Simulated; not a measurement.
# C₂H₆FMoNO₂: one molecule under many settings, part 2 of 2

Gaussian basis; the settings change from run to run. The steps go on from the part before.

## Step 8: wB97X/def2-SVPD

Set apart from the defaults: a grid of angular degree 11, a point charge of -1.00 e beside it, high accuracy.

in.yaml

```yaml
crystal:
  periodic: [false, false, false]
  atoms:
    - {symbol: C, position_ang: [-0.692238, -0.435226, 1.284950]}
    - {symbol: N, position_ang: [0.006391, -0.118479, 0.055790]}
    - {symbol: C, position_ang: [1.062223, -1.054818, -0.272904]}
    - {symbol: Mo, position_ang: [-0.336668, 1.453988, -0.962992]}
    - {symbol: O, position_ang: [1.107653, 1.924723, -1.681895]}
    - {symbol: O, position_ang: [-0.917470, 2.629075, 0.088556]}
    - {symbol: F, position_ang: [-1.608466, 1.053872, -2.261837]}
    - {symbol: H, position_ang: [-1.206781, -1.398204, 1.191606]}
    - {symbol: H, position_ang: [-1.430492, 0.330664, 1.520798]}
    - {symbol: H, position_ang: [0.017144, -0.503901, 2.117993]}
    - {symbol: H, position_ang: [0.643423, -2.051965, -0.449216]}
    - {symbol: H, position_ang: [1.779546, -1.124076, 0.553242]}
    - {symbol: H, position_ang: [1.596035, -0.740253, -1.169293]}
basis:
  gaussian: {orbitals: def2-SVPD, final_grid: {core_spheres: 5, valence_spheres: 4, degree: 11}, point_charges: [{charge: -1.00, position_ang: [4.332, -0.351, -0.062]}]}
hamiltonian: {xc: {name: wB97X}}
accuracy: high
output: {forces: true}
```

On the command line:

```
dft run in.yaml --threads 2 --pin off --events-out ev --progress --plain --max-ram 32768MiB --backend cpu
```

What it wrote, shortened:

```text
Functional definition: wB97X
  name "wB97X"
  cite "Chai & Head-Gordon, J. Chem. Phys. 128, 084106 (2008) doi:10.1063/1.2834918"
  cite "Becke, J. Chem. Phys. 107, 8554 (1997) doi:10.1063/1.475007"
[...]
  # The coefficients of nought are those of the uniform gas.
[...]
      + exact_x_lr(omega)
[...]
      + integral(e_c_pw_opposite_spin*poly(b97_u_opposite, 1, cos1, cos2, cos3, cos4))
4343 factors; integrals over basis functions are off by at most 3.1e-9 eV
726 factors; integrals over basis functions are off by at most 1.8e-9 eV
[...]
mean field -12322.88685397 eV, -452.8577391306 hartree, gradient 4.1e-8 eV, S^2 0.000000; 0 other end points of the search recorded, 0 dependent functions left out
[...]
reference -12322.88684937 eV, -452.8577389617 hartree; 32, 32 occupied and 179, 179 virtual orbitals, 4343 factors
Total energy: -12322.88684937 eV, -452.8577389617 hartree
[...]
Atom 3 at    -0.336668     1.453988    -0.962992 Å, force     1.435770    -0.343573     0.504266 eV/Å
Atom 4 at     1.107653     1.924723    -1.681895 Å, force    -0.715285     0.005060     0.130151 eV/Å
Atom 5 at    -0.917470     2.629075     0.088556 Å, force    -0.151130     0.181396     0.014804 eV/Å
Atom 6 at    -1.608466     1.053872    -2.261837 Å, force    -0.526986    -0.071731    -0.519922 eV/Å
Atom 7 at    -1.206781    -1.398204     1.191606 Å, force    -0.151183    -0.180842    -0.090799 eV/Å
Atom 8 at    -1.430492     0.330664     1.520798 Å, force    -0.231606     0.144004     0.154760 eV/Å
Atom 9 at     0.017144    -0.503901     2.117993 Å, force     0.168161     0.029470     0.127483 eV/Å
Atom 10 at     0.643423    -2.051965    -0.449216 Å, force    -0.266544    -0.180773    -0.126768 eV/Å
Atom 11 at     1.779546    -1.124076     0.553242 Å, force     0.400052     0.191937    -0.095363 eV/Å
Atom 12 at     1.596035    -0.740253    -1.169293 Å, force     0.403331     0.014918    -0.023382 eV/Å
Dipole moment:     0.554905    -1.000062     0.490664 e Å
```

Run time: 26 s. Hardware: 2 threads of AMD EPYC 7R13, shared host; peak memory 1.8 GiB.

Largest force 1.560 eV/Å, dipole 5.98 D.

## Step 9: PBE0/ANO-RCC-VTZP

This run has charge +1, multiplicity 2, atoms shaken by 0.15 Å, high accuracy, the search for lower states set to light.

in.yaml

```yaml
crystal:
  periodic: [false, false, false]
  atoms:
    - {symbol: C, position_ang: [-0.453386, -0.396598, 0.925947]}
    - {symbol: N, position_ang: [-0.033837, 0.410498, 0.117619]}
    - {symbol: C, position_ang: [0.883819, -1.388588, -0.306395]}
    - {symbol: Mo, position_ang: [-0.417763, 1.121209, -0.923762]}
    - {symbol: O, position_ang: [1.475696, 2.078983, -1.950643]}
    - {symbol: O, position_ang: [-0.872635, 2.592815, 0.058486]}
    - {symbol: F, position_ang: [-1.762149, 1.282113, -2.072915]}
    - {symbol: H, position_ang: [-1.391710, -1.435436, 1.183624]}
    - {symbol: H, position_ang: [-1.388415, 0.036831, 1.357255]}
    - {symbol: H, position_ang: [0.214406, -0.434903, 2.151626]}
    - {symbol: H, position_ang: [0.795633, -1.739257, -0.322711]}
    - {symbol: H, position_ang: [1.742814, -1.045865, 0.358043]}
    - {symbol: H, position_ang: [1.480544, -1.129371, -1.152820]}
basis:
  gaussian: {orbitals: ANO-RCC-VTZP}
total_charge: 1
magnetization: {spin_polarized: true, initial_magnetization: 1}
hamiltonian: {xc: {name: PBE0}}
accuracy: high
scf: {lower_state_search: light}
output: {forces: true}
```

On the command line:

```
dft run in.yaml --threads 2 --pin off --events-out ev --progress --plain --max-ram 32768MiB --backend cuda --devices 0, --max-vram 18GiB
```

What it wrote, shortened:

```text
Functional definition: PBE0
  name "PBE0"
  cite "Adamo & Barone, J. Chem. Phys. 110, 6158 (1999) doi:10.1063/1.478522"
  cite "Perdew, Burke & Ernzerhof, Phys. Rev. Lett. 77, 3865 (1996) doi:10.1103/PhysRevLett.77.3865"
  parent pbe
[...]
6398 factors; integrals over basis functions are off by at most 4.4e-9 eV
[...]
mean field -120539.15528977 eV, -4429.7322525252 hartree, gradient 9.6e-8 eV, S^2 1.709420; 18 other end points of the search recorded, 0 dependent functions left out
[...]
reference -120539.15529830 eV, -4429.7322528387 hartree; 46, 45 occupied and 286, 287 virtual orbitals, 6398 factors
Total energy: -120539.15529830 eV, -4429.7322528387 hartree
Relativity: scalar
Atom 0 at    -0.453386    -0.396598     0.925947 Å, force    -5.907466    -9.396645    16.575018 eV/Å
Atom 1 at    -0.033837     0.410498     0.117619 Å, force    15.492723   -20.459799    30.716713 eV/Å
[...]
Atom 3 at    -0.417763     1.121209    -0.923762 Å, force    -5.822620    33.735181   -40.223025 eV/Å
Atom 4 at     1.475696     2.078983    -1.950643 Å, force    -3.056753    -2.007604     1.780897 eV/Å
Atom 5 at    -0.872635     2.592815     0.058486 Å, force     0.265673    -0.998689    -0.022957 eV/Å
Atom 6 at    -1.762149     1.282113    -2.072915 Å, force    -3.756408    -1.449977    -2.123534 eV/Å
Atom 7 at    -1.391710    -1.435436     1.183624 Å, force     3.042294     1.277094    -2.210985 eV/Å
Atom 8 at    -1.388415     0.036831     1.357255 Å, force     0.077294     1.020586     0.380394 eV/Å
Atom 9 at     0.214406    -0.434903     2.151626 Å, force    -1.773803     0.040284    -4.085820 eV/Å
Atom 10 at     0.795633    -1.739257    -0.322711 Å, force  -100.997955  -392.576104   -16.112849 eV/Å
Atom 11 at     1.742814    -1.045865     0.358043 Å, force    -2.234746    -1.289712    -0.132226 eV/Å
Atom 12 at     1.480544    -1.129371    -1.152820 Å, force    -1.217436     0.574591    -1.318458 eV/Å
Dipole moment:     0.015542    -1.345890     1.117905 e Å
```

Run time: 3.9 min. Hardware: 1 × H100 (card shared with other runs) with 2 threads of AMD EPYC 7R13, shared host; peak host memory 2.4 GiB.

Largest force 405.944 eV/Å, ⟨S²⟩ 1.709. The spin excess of 0.96 shows a contaminated determinant.

## Step 10: PBE/def2-TZVPD

Set apart from the defaults: atoms shaken by 0.03 Å, D3(BJ) dispersion.

in.yaml

```yaml
crystal:
  periodic: [false, false, false]
  atoms:
    - {symbol: C, position_ang: [-0.687995, -0.395810, 1.293635]}
    - {symbol: N, position_ang: [0.027879, -0.105380, 0.048902]}
    - {symbol: C, position_ang: [1.089321, -1.106435, -0.290146]}
    - {symbol: Mo, position_ang: [-0.347550, 1.440970, -0.951637]}
    - {symbol: O, position_ang: [1.137055, 1.925645, -1.682418]}
    - {symbol: O, position_ang: [-0.911104, 2.623909, 0.083451]}
    - {symbol: F, position_ang: [-1.566617, 1.053509, -2.228368]}
    - {symbol: H, position_ang: [-1.186958, -1.436414, 1.216776]}
    - {symbol: H, position_ang: [-1.450217, 0.311419, 1.547278]}
    - {symbol: H, position_ang: [0.022272, -0.479829, 2.137160]}
    - {symbol: H, position_ang: [0.576842, -2.045889, -0.399381]}
    - {symbol: H, position_ang: [1.787874, -1.126739, 0.512997]}
    - {symbol: H, position_ang: [1.590740, -0.712932, -1.205756]}
basis:
  gaussian: {orbitals: def2-TZVPD}
hamiltonian: {xc: {name: PBE}, dispersion: d3bj}
output: {forces: true}
```

Launched as before.

What it wrote, shortened:

```text
Functional definition: PBE
  name "PBE"
  cite "Perdew, Burke & Ernzerhof, Phys. Rev. Lett. 77, 3865 (1996) doi:10.1103/PhysRevLett.77.3865"
  parent pbe
[...]
1706 factors; their error is unknown
[...]
mean field -12327.80045227 eV, -453.0383105377 hartree, gradient 4.5e-5 eV, S^2 0.000000; 0 other end points of the search recorded, 0 dependent functions left out
[...]
reference -12327.80052148 eV, -453.0383130812 hartree; 32, 32 occupied and 293, 293 virtual orbitals, 1706 factors
Total energy: -12328.14119690 eV, -453.0508326719 hartree
Atom 0 at    -0.687995    -0.395810     1.293635 Å, force     0.396707    -2.348498    -0.176168 eV/Å
Atom 1 at     0.027879    -0.105380     0.048902 Å, force     0.147702    -1.136799     0.956173 eV/Å
Atom 2 at     1.089321    -1.106435    -0.290146 Å, force    -1.112817     2.110922    -0.837879 eV/Å
Atom 3 at    -0.347550     1.440970    -0.951637 Å, force     2.774300     0.351154    -0.670207 eV/Å
Atom 4 at     1.137055     1.925645    -1.682418 Å, force    -0.401533    -0.176079     0.122659 eV/Å
Atom 5 at    -0.911104     2.623909     0.083451 Å, force    -0.839396     1.404834     1.358467 eV/Å
Atom 6 at    -1.566617     1.053509    -2.228368 Å, force    -1.640496    -0.506110    -1.623741 eV/Å
Atom 7 at    -1.186958    -1.436414     1.216776 Å, force     0.483526     1.205324     0.028620 eV/Å
Atom 8 at    -1.450217     0.311419     1.547278 Å, force    -0.533596     0.740674    -0.017142 eV/Å
Atom 9 at     0.022272    -0.479829     2.137160 Å, force     0.002043     0.134571    -0.036663 eV/Å
Atom 10 at     0.576842    -2.045889    -0.399381 Å, force     0.028669    -0.861927    -0.380803 eV/Å
Atom 11 at     1.787874    -1.126739     0.512997 Å, force     0.880508    -0.215833     0.915819 eV/Å
Atom 12 at     1.590740    -0.712932    -1.205756 Å, force    -0.185617    -0.702232     0.360866 eV/Å
Dipole moment:     0.009835    -0.900155     0.462048 e Å
```

Run time: 8 s. Hardware: 1 × H100 (card shared with other runs) with 2 threads of AMD EPYC 7R13, shared host; peak host memory 0.85 GiB.

Largest force 2.876 eV/Å, dipole 4.86 D.

## Step 11: The runs in one table

```
             level  charge  multiplicity               geometry  functions  energy (eV)     time
SVWN5/ANO-RCC-VTZP       0             1                 shaken        332  -120444.692     19 s
 BCCD(T)/def2-SVPD       0             1                 shaken        211   -12288.421     80 s
   B2PLYP/def2-SVP       0             1                 shaken        145   -12311.858     15 s
   RPBE/def2-TZVPD       0             1                 shaken        325   -12339.192     12 s
    CCSD(T)/STO-3G       0             1                relaxed         63  -117403.762      3 s
  BHLYP/def2-TZVPD       0             1                 shaken        325   -12324.791     15 s
   wB97X/def2-SVPD       0             1  relaxed, point charge        211   -12322.887     26 s
 PBE0/ANO-RCC-VTZP       1             2                 shaken        332  -120539.155  3.9 min
    PBE/def2-TZVPD       0             1                 shaken        325   -12328.141      8 s
```

## Step 12: Summary of results

What follows sums up all 2 parts.

```
quantity                       value
    runs                           9
quickest         CCSD(T)/STO-3G, 3 s
 slowest  PBE0/ANO-RCC-VTZP, 3.9 min
```

What this shows: The runs differ in state or geometry as well as level, so their energies can't be set against each other. Run time spans a factor of 77, from CCSD(T)/STO-3G to PBE0/ANO-RCC-VTZP. The jobs differ in tasks and options as well as level.
